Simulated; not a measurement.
# Tl3Cu: single points about a listed cell

How do energy, forces, pressure and gap of Tl3Cu change under further strains and shifts, swapped elements, distortions that keep the symmetry, other functionals? Each case is one self-consistent run.

Computed with an electronic-structure code (DFT PBE, scalar-relativistic, plane waves, PAW, unless a step's input says otherwise).

## (1) The starting structure

It takes space group Pm-3m (No. 221, cubic). The conventional cell has a = 4.717 Å, b = 4.717 Å, c = 4.717 Å, α = 90.00°, β = 90.00°, γ = 90.00°. Tl (site symmetry 4/mmm) is surrounded by 8 Tl at 3.34 Å and 4 Cu at 3.34 Å. Cu (site symmetry m-3m) is surrounded by 12 Tl at 3.34 Å.

Coordinates:

```cif
data_structure
_symmetry_space_group_name_H-M 'Pm-3m'
_symmetry_Int_Tables_number 221
_cell_length_a 4.7170
_cell_length_b 4.7170
_cell_length_c 4.7170
_cell_angle_alpha 90.000
_cell_angle_beta 90.000
_cell_angle_gamma 90.000
_cell_volume 104.95
loop_
_atom_site_label
_atom_site_type_symbol
_atom_site_symmetry_multiplicity
_atom_site_Wyckoff_symbol
_atom_site_fract_x
_atom_site_fract_y
_atom_site_fract_z
_atom_site_occupancy
Tl1 Tl 3 c 0.00000 0.50000 0.50000 1
Cu1 Cu 1 a 0.00000 0.00000 0.00000 1
```

The structure comes from the Materials Project (structure only).

## (2) Another functional, on a distorted cell: LDA

The change: strain xx, yy, zz, yz, xz, xy = -3.3, -3.3, -3.3, +0.0, +0.0, +0.0 %.

File input.yaml:

```yaml
crystal:
  lattice:
    - [4.5608181962, 0.0, 0.0]
    - [0.0, 4.5608181962, 0.0]
    - [0.0, 0.0, 4.5608181962]
  atoms:
    - { symbol: Tl, position: [0.0, 0.5, 0.5] }
    - { symbol: Tl, position: [0.5, 0.0, 0.5] }
    - { symbol: Tl, position: [0.5, 0.5, 0.0] }
    - { symbol: Cu, position: [0.0, 0.0, 0.0] }
basis:
  ecutwfc: 420
kpoints:
  mp_grid: { grid: [10, 10, 10] }
hamiltonian:
  xc: lda
scf:
  occupations: { method: gaussian, width: 0.1 }
output:
  forces: true
  stress: true
  eigenvalues: true
```

Command:

```console
dft run input.yaml --threads 1 --pin off --max-ram 1331MiB --backend cpu --events-out ev --progress --plain --runs-dir out
```

Standard output, shortened:

```text
Warning: RAYON_NUM_THREADS=1 ignored (pool sized by the plan → 1); use --threads N
[...]
Pseudopotentials: kind: paw
Pseudopotential: Tl, paw, valence charge 13, recommended cutoff 420 eV (normal), Tl.paw
Pseudopotential: Cu, paw, valence charge 19, recommended cutoff 420 eV (normal), Cu.paw
Functional definition: SPW92
[...]
Crystal: 4 atoms, lattice volume = 94.870 Å³
Basis set: ecut = 420 eV, 1863 PW (Γ)
Bands: 35, of which v1, the nominal top of the filled ones, is band 29 counted from 1 (28 counted from 0)
Symmetry: 48 space group operations
Space group: Pm-3m (ITA 221), of the structure as read, at distance tolerance 4.6e-5 Å
k-points: 56 of 1000
[...]
SCF iter   1: F=—  HF=-39994.166707 eV  |F-HF|=—  |Δ(HF+E_count)|=         —  Δρ=9.38e-3  dr2=4.74e-2  ethr=1.77e-3  ⟨swp⟩=6.6  Hψ=7905  notcnv=0  defer=1
[...]
SCF iter   7: F=-39994.154054 eV  HF=-39994.154054 eV  |F-HF|=5.63e-8  |Δ(HF+E_count)|=   9.46e-9  Δρ=7.58e-6  dr2=7.61e-8  ethr=1.72e-10  ⟨swp⟩=7.5  Hψ=7886  notcnv=0
[...]
SCF converged after 7 iterations
Free energy (F): -39994.154054 eV
[...]
E sigma→0 (E₀):  -39994.149272 eV
Entropy (-TS):   -0.009564 eV (-2.391 meV/atom)
Fermi energy:    11.218514 eV
[...]
--- Forces (eV/Å), atoms counted from 1 ---
  atom   1  Tl     0.00000000    -0.00000000     0.00000000
  atom   2  Tl     0.00000000    -0.00000000     0.00000000
  atom   3  Tl     0.00000000     0.00000000     0.00000000
  atom   4  Cu    -0.00000000    -0.00000000     0.00000000
[...]
--- Stress (GPa, compression-positive) ---
       -1.920493       0.000000       0.000000
        0.000000      -1.920493       0.000000
       -0.000000       0.000000      -1.920493
  P = ⅓ Tr σ = -1.9205 GPa (-19.205 kbar)
--- Band table (eV; the first three rows and the last of 56) ---
[...]
```

It took 20 s on 1 thread of an x86-64 CPU, shared host; peak memory 0.45 GiB.

## (3) One element swapped, cell strained: Cu → Cr, first probe

What differs from the listed cell: Cr takes all sites of Cu, and lengths are scaled by 1.007 as a first guess of the size; strain xx, yy, zz, yz, xz, xy = +1.2, +1.2, +1.2, +0.0, +0.0, +0.0 %.

File input.yaml:

```yaml
crystal:
  lattice:
    - [4.8080591223, 0.0, 0.0]
    - [0.0, 4.8080591223, 0.0]
    - [0.0, 0.0, 4.8080591223]
  atoms:
    - { symbol: Tl, position: [0.0, 0.5, 0.5] }
    - { symbol: Tl, position: [0.5, 0.0, 0.5] }
    - { symbol: Tl, position: [0.5, 0.5, 0.0] }
    - { symbol: Cr, position: [0.0, 0.0, 0.0], spin: 3.0 }
basis:
  ecutwfc: 420
kpoints:
  mp_grid: { grid: [4, 4, 4] }
hamiltonian:
  xc: pbe
scf:
  occupations: { method: gaussian, width: 0.1 }
  lower_state_search: "off"
output:
  forces: true
  stress: true
  eigenvalues: true
  populations: true
magnetization:
  spin_polarized: true
```

Command:

```console
dft run input.yaml --threads 1 --pin off --max-ram 1331MiB --backend cpu --events-out ev --progress --plain --runs-dir out
```

Standard output, shortened:

```text
[...]
SCF converged after 10 iterations
Magnetization: 4.4625 μB (28.7313 up, 24.2687 down)
Absolute magnetization: 4.7623 μB (∫|ρ↑−ρ↓|, with the PAW one-centre terms)
Spin contamination: 0.2702 ħ² per cell (⟨S²⟩ above its minimum at these occupations)
Per-site moments (μB) at R_I (Å): [(-0.018272681558134392, 1.4024221240112202), (-0.018272681558134662, 1.4024221240112202), (-0.018272681558135048, 1.4024221240112202), (4.334709577408509, 1.4024221240112202)]
Free energy (F): -37708.354918 eV
[...]
E sigma→0 (E₀):  -37708.348563 eV
Entropy (-TS):   -0.012710 eV (-3.177 meV/atom)
Fermi energy:    9.744165 eV
[...]
--- Forces (eV/Å), atoms counted from 1 ---
  atom   1  Tl     0.00000000    -0.00000000     0.00000000
  atom   2  Tl     0.00000000    -0.00000000     0.00000000
  atom   3  Tl    -0.00000000    -0.00000000    -0.00000000
  atom   4  Cr    -0.00000000    -0.00000000    -0.00000000
[...]
--- Stress (GPa, compression-positive) ---
       -1.667757       0.000000       0.000000
        0.000000      -1.667757       0.000000
        0.000000       0.000000      -1.667757
  P = ⅓ Tr σ = -1.6678 GPa (-16.678 kbar)
--- Band table (eV; the first three rows and the last of 20) ---
[...]
--- Löwdin populations: 4 sites ---
  site symbol       q [e]    m [muB]
     0     Tl     13.1983    -0.0536
     1     Tl     13.1983    -0.0536
     2     Tl     13.1983    -0.0536
     3     Cr     13.3205     4.6021
  spilling = 0.001595 (of n_electrons = 53.000000)
```

It took 11 s on 1 thread of an x86-64 CPU, shared host; peak memory 0.42 GiB.

By site:

```csv
atom,moment in the atom's sphere (μB),Löwdin electrons
Tl1,-0.02,13.20
Tl2,-0.02,13.20
Tl3,-0.02,13.20
Cr4,4.33,13.32
```

## (4) One element swapped, cell strained: Cu → Cr

input.yaml, as its differences from that of step 3:

```diff
@@ -9,3 +9,3 @@
     - { symbol: Tl, position: [0.5, 0.5, 0.0] }
-    - { symbol: Cr, position: [0.0, 0.0, 0.0], spin: 3.0 }
+    - { symbol: Cr, position: [0.0, 0.0, 0.0], spin: 4.77 }
 basis:
@@ -13,3 +13,3 @@
 kpoints:
-  mp_grid: { grid: [4, 4, 4] }
+  mp_grid: { grid: [10, 10, 10] }
 hamiltonian:
@@ -18,3 +18,2 @@
   occupations: { method: gaussian, width: 0.1 }
-  lower_state_search: "off"
 output:
```

Command:

```console
dft run input.yaml --threads 1 --pin off --max-ram 1331MiB --backend cpu --events-out ev --progress --plain --runs-dir out
```

Standard output:

```text
Warning: RAYON_NUM_THREADS=1 ignored (pool sized by the plan → 1); use --threads N
Engine: dft, x86_64-unknown-linux-gnu
Pseudopotentials: kind: paw
Pseudopotential: Tl, paw, valence charge 13, recommended cutoff 420 eV (normal), Tl.paw
Pseudopotential: Cr, paw, valence charge 14, recommended cutoff 420 eV (normal), Cr.paw
Functional definition: PBE
  parameter kappa = 0.804
  parameter beta = 0.06672455060314922
  exchange = pbe_x(kappa = kappa, mu = beta*pi^2/3)
  correlation = pbe_c(beta = beta)
Crystal: 4 atoms, lattice volume = 111.150 Å³
Basis set: ecut = 420 eV, 2109 PW (Γ), exchange–correlation on 72×72×72 points (8 copies of the dense FFT grid, shifted against one another)
Bands: 35, of which v1, the nominal top of the filled ones, is band 27 counted from 1 (26 counted from 0)
Symmetry: 48 space group operations
Space group: Pm-3m (ITA 221), of the structure as read, at distance tolerance 4.8e-5 Å
Magnetic group: BNS 221.92 (UNI 1594), of the structure as read, at distance tolerance 4.8e-5 Å
k-points: 56 of 1000
Non-local potential: Tl, projectors of the file, l = 0: 2, l = 1: 2, l = 2: 2, l = 3: 1
Non-local potential: Cr, projectors of the file, l = 0: 3, l = 1: 2, l = 2: 3, l = 3: 1
PAW form: soft (Blöchl's): semilocal exchange-correlation on the pseudo side does not see the compensation charge
PAW one-centre angular grid: Tl, 590 points (default); XC on 64 Gauss nodes
PAW one-centre angular grid: Cr, 590 points (default); XC on 64 Gauss nodes
Initial density: superposition of atomic densities (chi_scale 0.1, normalization cell)
Starting moments: Σ|m| = 4.77 μB on 1 of 4 sites
Initial wavefunctions: pseudopotential atomic-orbital guess
Functional: x = pbe(κ = 0.804, μ = 0.2195149727645171), c = pbe(β = 0.06672455060314922)
iter 1 solved again at ethr=2.12e-3 eV; its pass at ethr=3.10e-3 eV (dr2=1.12e0 eV) is discarded
SCF iter   1: F=—  HF=-37708.381455 eV  |F-HF|=—  |Δ(HF+E_count)|=         —  Δρ=2.09e-2 (↑2.09e-2 ↓8.41e-3)  dr2=1.13e0  dr2_m=7.25e-2  M=4.354 μB ∫|m|=4.554 μB  β_m=0.30  ethr=2.12e-3  ⟨swp⟩=1.0  Hψ=20107  notcnv=0
Mixer restart at iter 1: flushing history
preconditioner: auto → Kerker (q_TF=auto, 2.411 Å⁻¹)  [metal: Δε(μ)=0.027 eV  Ē_g=11.510 eV  σ=0.100 eV  W_gap=0.15  n_scr=26 (ndim 8)  ℏωp=23.6 eV  f_vac=0.000  D(μ)=2.66/eV (n_scr^D=18)]
spin=Collinear: Kerker preconditioning applied to the charge; magnetization (m = ρ↑ − ρ↓) channel mixes plain (no charge-response kernel on spin).
SCF iter   2: F=—  HF=-37708.337532 eV  |F-HF|=—  |Δ(HF+E_count)|=   4.39e-2  Δρ=7.82e-3 (↑7.82e-3 ↓6.64e-3)  dr2=3.50e-1  dr2_m=3.81e-3  M=4.419 μB ∫|m|=4.651 μB  β_m=0.41  ethr=2.12e-3  ⟨swp⟩=2.0  Hψ=5088  notcnv=0
SCF iter   3: F=—  HF=-37708.297884 eV  |F-HF|=—  |Δ(HF+E_count)|=   3.96e-2  Δρ=4.07e-3 (↑3.74e-3 ↓4.07e-3)  dr2=7.04e-2  dr2_m=3.30e-3  M=4.431 μB ∫|m|=4.722 μB  β_m=0.64  ethr=6.61e-4  ⟨swp⟩=2.1  Hψ=5684  notcnv=0  defer=64
SCF iter   4: F=—  HF=-37708.287605 eV  |F-HF|=—  |Δ(HF+E_count)|=   1.03e-2  Δρ=3.10e-3 (↑3.10e-3 ↓9.75e-4)  dr2=8.76e-3  dr2_m=2.64e-3  M=4.429 μB ∫|m|=4.793 μB  β_m=0.81  ethr=1.33e-4  ⟨swp⟩=2.6  Hψ=7398  notcnv=0  defer=67
SCF iter   5: F=—  HF=-37708.292361 eV  |F-HF|=—  |Δ(HF+E_count)|=   4.76e-3  Δρ=7.22e-4 (↑7.22e-4 ↓2.80e-4)  dr2=1.31e-3  dr2_m=8.43e-5  M=4.421 μB ∫|m|=4.796 μB  β_m=0.91  ethr=1.65e-5  ⟨swp⟩=2.0  Hψ=6592  notcnv=0  defer=67
SCF iter   6: F=—  HF=-37708.292417 eV  |F-HF|=—  |Δ(HF+E_count)|=   5.60e-5  Δρ=3.88e-4 (↑3.88e-4 ↓8.00e-5)  dr2=1.92e-4  dr2_m=3.61e-5  M=4.414 μB ∫|m|=4.791 μB  β_m=0.95  ethr=2.47e-6  ⟨swp⟩=2.0  Hψ=5709  notcnv=0  defer=67
SCF iter   7: F=—  HF=-37708.292442 eV  |F-HF|=—  |Δ(HF+E_count)|=   2.55e-5  Δρ=8.37e-5 (↑8.37e-5 ↓2.58e-5)  dr2=1.26e-5  dr2_m=1.68e-6  M=4.416 μB ∫|m|=4.792 μB  β_m=0.98  ethr=3.62e-7  ⟨swp⟩=1.7  Hψ=4288  notcnv=0  defer=67
SCF iter   8: F=—  HF=-37708.292442 eV  |F-HF|=—  |Δ(HF+E_count)|=   4.24e-8  Δρ=8.72e-6 (↑8.72e-6 ↓6.51e-6)  dr2=5.24e-7  dr2_m=1.51e-8  M=4.416 μB ∫|m|=4.793 μB  β_m=0.99  ethr=2.38e-8  ⟨swp⟩=2.3  Hψ=5267  notcnv=0  defer=67
SCF iter   9: F=—  HF=-37708.292442 eV  |F-HF|=—  |Δ(HF+E_count)|=   1.61e-8  Δρ=3.10e-6 (↑3.10e-6 ↓1.77e-6)  dr2=3.69e-8  dr2_m=1.19e-9  M=4.416 μB ∫|m|=4.793 μB  β_m=0.99  ethr=9.89e-10  ⟨swp⟩=2.0  Hψ=4580  notcnv=0  defer=67
SCF iter  10: F=-37708.292442 eV  HF=-37708.292442 eV  |F-HF|=7.97e-9  |Δ(HF+E_count)|=  1.38e-10  Δρ=2.21e-6 (↑2.21e-6 ↓4.20e-7)  dr2=8.57e-9  dr2_m=1.02e-9  M=4.416 μB ∫|m|=4.793 μB  ethr=6.96e-11  ⟨swp⟩=3.0  Hψ=12512  notcnv=0
SCF 1 converged in 10 iterations: F = -37708.292442 eV  dr2 = 8.57e-9
the search or the solves at the SCF's close seem to have found levels that the self-consistency loop had missed (the run counts 1). By its estimate they hold under 1e-12 electrons; where the run keeps them, the occupations were computed again with them
SCF converged after 10 iterations
Magnetization: 4.4164 μB (28.7082 up, 24.2918 down)
Absolute magnetization: 4.7939 μB (∫|ρ↑−ρ↓|, with the PAW one-centre terms)
Spin contamination: 0.2943 ħ² per cell (⟨S²⟩ above its minimum at these occupations)
Per-site moments (μB) at R_I (Å): [(-0.024569515191910772, 1.4024221240112202), (-0.024569515191911046, 1.4024221240112202), (-0.024569515191910713, 1.4024221240112202), (4.333598901287028, 1.4024221240112202)]
Free energy (F): -37708.292442 eV
Harris-Foulkes:  -37708.292442 eV  (|F-HF|=7.97e-9)
Internal energy: -37708.280303 eV  (E = F + TS)
E sigma→0 (E₀):  -37708.286373 eV
Entropy (-TS):   -0.012139 eV (-3.035 meV/atom)
Fermi energy:    9.798444 eV
--- Per-component energies (eV) ---
  E_band       = -262.941148
  E_kinetic    = 1341.880364
  E_local      = -4509.282572  (includes V_loc(G=0)·N_el)
  E_nonlocal   = 1039.158446
  E_hartree    = 1767.494322
  E_xc         = -827.185525
  E_vxc        = -598.445007  (∫ρ·V_xc dr)
  E_paw        = -31696.448340  (= ΣΔE_a)
  E_vpaw       = -1071.246358  (= ΣTr[D̂ρ^β])
  E_aug_tail   = 0.000501  (compensation charges beyond the density's cutoff)
  E_ewald      = -4823.897500
  E_smearing   = -0.012139  (= −TS)
  E_closure    = 0.000000  (closes the sum)
  Σ components = -37708.292442   (vs F -37708.292442, Δ=0.00e0)
--- Forces (eV/Å), atoms counted from 1 ---
  atom   1  Tl     0.00000000     0.00000000    -0.00000000
  atom   2  Tl     0.00000000    -0.00000000    -0.00000000
  atom   3  Tl     0.00000000    -0.00000000     0.00000000
  atom   4  Cr    -0.00000000     0.00000000     0.00000000
  max |Σ_I F_I| component: 2.13e-28 eV/Å
--- Stress (GPa, compression-positive) ---
       -1.407068       0.000000       0.000000
       -0.000000      -1.407068       0.000000
        0.000000       0.000000      -1.407068
  P = ⅓ Tr σ = -1.4071 GPa (-14.071 kbar)
--- Band table (eV; the first three rows and the last of 112) ---
  k-point 0 ↑: bands = ["-62.6355", "-34.0405", "-34.0405", "-34.0405", "-2.0835", "-2.0411", "-2.0411", "-2.0411", "-1.8077", "-1.8077", "-1.5395", "-1.5395", "-1.5395", "-1.4166", "-1.4166", "-1.2361", "-1.1815", "-1.1815", "-1.1815", "0.3391", "6.0585", "6.0585", "8.4536", "8.4536", "8.4536", "8.7854", "8.7854", "8.7854", "9.1028", "9.1028", "10.8926", "14.2331", "14.2331", "14.2331", "14.9990"]
  k-point 1 ↑: bands = ["-62.6355", "-34.0405", "-34.0405", "-34.0405", "-2.0681", "-2.0373", "-2.0243", "-2.0243", "-1.8038", "-1.7939", "-1.5435", "-1.5403", "-1.5403", "-1.4283", "-1.4162", "-1.2466", "-1.2057", "-1.2057", "-1.1815", "0.4067", "5.6446", "6.0912", "8.3906", "8.3906", "8.4917", "8.7845", "8.9303", "8.9303", "9.0348", "9.3126", "11.2147", "14.0190", "14.1052", "14.1052", "14.6404"]
  k-point 2 ↑: bands = ["-62.6355", "-34.0406", "-34.0405", "-34.0405", "-2.0270", "-2.0246", "-1.9750", "-1.9750", "-1.7933", "-1.7547", "-1.5542", "-1.5430", "-1.5430", "-1.4627", "-1.4153", "-1.2767", "-1.2733", "-1.2733", "-1.1815", "0.6096", "4.7881", "6.1852", "8.2990", "8.2990", "8.5573", "8.7822", "8.8453", "9.2677", "9.2677", "9.6003", "12.1744", "13.5457", "13.5457", "13.6018", "13.9319"]
  k-point 55 ↓: bands = ["-58.5871", "-30.0377", "-30.0377", "-30.0377", "-1.9439", "-1.9439", "-1.9439", "-1.8777", "-1.7858", "-1.7858", "-1.7858", "-1.5195", "-1.5195", "-1.5195", "-1.4548", "-1.4548", "-1.2387", "-1.2387", "-1.2387", "4.3421", "4.3421", "4.3421", "6.7686", "7.6793", "7.6793", "7.6793", "11.1404", "12.4805", "12.4805", "12.6721", "12.6721", "12.6721", "18.2341", "18.2341", "18.5817"]
--- Löwdin populations: 4 sites ---
  site symbol       q [e]    m [muB]
     0     Tl     13.1958    -0.0659
     1     Tl     13.1958    -0.0659
     2     Tl     13.1958    -0.0659
     3     Cr     13.3249     4.5950
  spilling = 0.001654 (of n_electrons = 53.000000)
```

Wall time 61 s (1 thread of an x86-64 CPU, shared host); peak memory 0.61 GiB.

Site by site:

```csv
atom,moment in the atom's sphere (μB),Löwdin electrons
Tl1,-0.02,13.20
Tl2,-0.02,13.20
Tl3,-0.02,13.20
Cr4,4.33,13.32
```

(Part 1 of 2 ends here.)
